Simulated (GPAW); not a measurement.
Co3Ir:

```
CELL_PARAMETERS angstrom
3.58256 0.00000 0.00000
0.00000 3.58256 0.00000
0.00000 0.00000 3.58256
ATOMIC_POSITIONS crystal
Ir 0.00000 0.00000 0.00000
Co 0.50000 0.50000 0.00000
Co 0.50000 0.00000 0.50000
Co 0.00000 0.50000 0.50000
```

The cell comes from a database or a generator and needn't be the stable form of this composition.

- Program: GPAW 26.7.0
- Task: relaxation of cell and atoms
- Functional: PBEsol
- Dispersion: D3(BJ)
- Potentials or basis: PAW data sets generated in the run's folder for this functional
- Cutoff: 600 eV
- Basis: pw
- k mesh: 6 × 6 × 6
- Occupations: fermi-dirac, width 0.05 eV
- Spin: collinear spin, ferromagnetic start
- Starting moments: [0.6, 2.0, 2.0, 2.0] μB

At the start: pressure -12.7 GPa; volume 11.50 Å³/atom.

Q: Where does the relaxation end?

A: Over 4 steps the energy falls by 20.9 meV/atom and the volume is 10.95 Å³/atom (-4.8 %); space group Pm-3m (No. 221, to 0.05 Å); moment 3.36 μB per cell.

The path:
| step | energy change (eV) | largest force (eV/Å) | pressure (GPa) | volume (Å³) |
| --- | --- | --- | --- | --- |
| 1 | 0.0000 | 0.0000 | -12.67 | 45.98 |
| 2 | -0.0311 | 0.0000 | -10.62 | 45.54 |
| 3 | -0.0783 | 0.0000 | 2.39 | 43.41 |
| 4 | -0.0836 | 0.0000 | -0.20 | 43.78 |

Final structure:
```xyz
4
Lattice="3.5245 0.0000 0.0000 0.0000 3.5245 0.0000 0.0000 0.0000 3.5245" Properties=species:S:1:pos:R:3 pbc="T T T"
Ir    0.0000    0.0000    0.0000
Co    1.7623    1.7623    0.0000
Co    1.7623    0.0000    1.7623
Co    0.0000    1.7623    1.7623
```

Caveat: each step starts from the last one's moments, so a moment once lost doesn't come back; the real-space grid changes only in steps as the cell moves; pairwise dispersion overbinds metals, which lowers pressure and volume.

Timing: the PBEsol+D3(BJ) cell relaxation behind this (4 atoms in its input) took 1.8 min of wall time on one thread of AMD EPYC 9R45 (Zen 5). The host was shared, so the time is rough.
